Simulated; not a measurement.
Write the native input for the program that does the following.

| Quantity | Value |
| --- | --- |
| Task | single point |
| Functional | PBE |
| Potentials or basis | built-in PAW |
| Cutoff | 420 eV (not typed: the program's choice for these potentials) |
| k mesh | 10 × 10 × 9 |
| Occupations | gaussian, width 0.012 eV |
| Spin | collinear spin, ferromagnetic start |
| Starting moments | [3.0, 0.0, 0.0] μB |

FeB2:

```xyz
3
Lattice="3.0450 0.0000 0.0000 -1.5225 2.6370 0.0000 0.0000 0.0000 3.0350" Properties=species:S:1:pos:R:3 pbc="T T T"
Fe    0.0000    0.0000    0.0000
B     1.5225    0.8790    1.5175
B     0.0000    1.7580    1.5175
```

The input as run:

input.yaml

```yaml
crystal:
  lattice:
    - [3.045, 0.0, 0.0]
    - [-1.5225, 2.6370473545, 0.0]
    - [0.0, 0.0, 3.035]
  atoms:
    - { symbol: Fe, position: [0.0, 0.0, 0.0], spin: 3.0 }
    - { symbol: B, position: [0.6666666667, 0.3333333333, 0.5] }
    - { symbol: B, position: [0.3333333333, 0.6666666667, 0.5] }
hamiltonian:
  xc: pbe
  pseudopotentials: { kind: paw }
magnetization:
  spin_polarized: true
kpoints:
  mp_grid: { grid: [10, 10, 9] }
scf:
  occupations: { method: gaussian, width: 0.012 }
output:
  forces: true
  stress: true
  eigenvalues: true
```

Potentials or basis: built-in PAW.

Command:

```sh
$ dft run input.yaml --threads 2 --pin off --max-ram 5632MiB --backend cpu --events-out ev --progress --plain --runs-dir out
```

Results of the run:

```json
{
 "Pressure": "-10.7 GPa",
 "Band gap on the k mesh": "none (metal or under the smearing width)",
 "Net moment": "2.45 μB per cell",
 "Absolute moment": "2.57 μB per cell",
 "Site moments": "Fe +2.24; B +0.06 μB"
}
```

Caveat: a cell with one magnetic atom can't hold antiferromagnetic order, which such compounds often take.

Run time: 7 s on 2 threads of Intel(R) Xeon(R) Processor @ 2.50GHz (Skylake/Cascade Lake), on a shared host, peak memory 0.36 GiB.
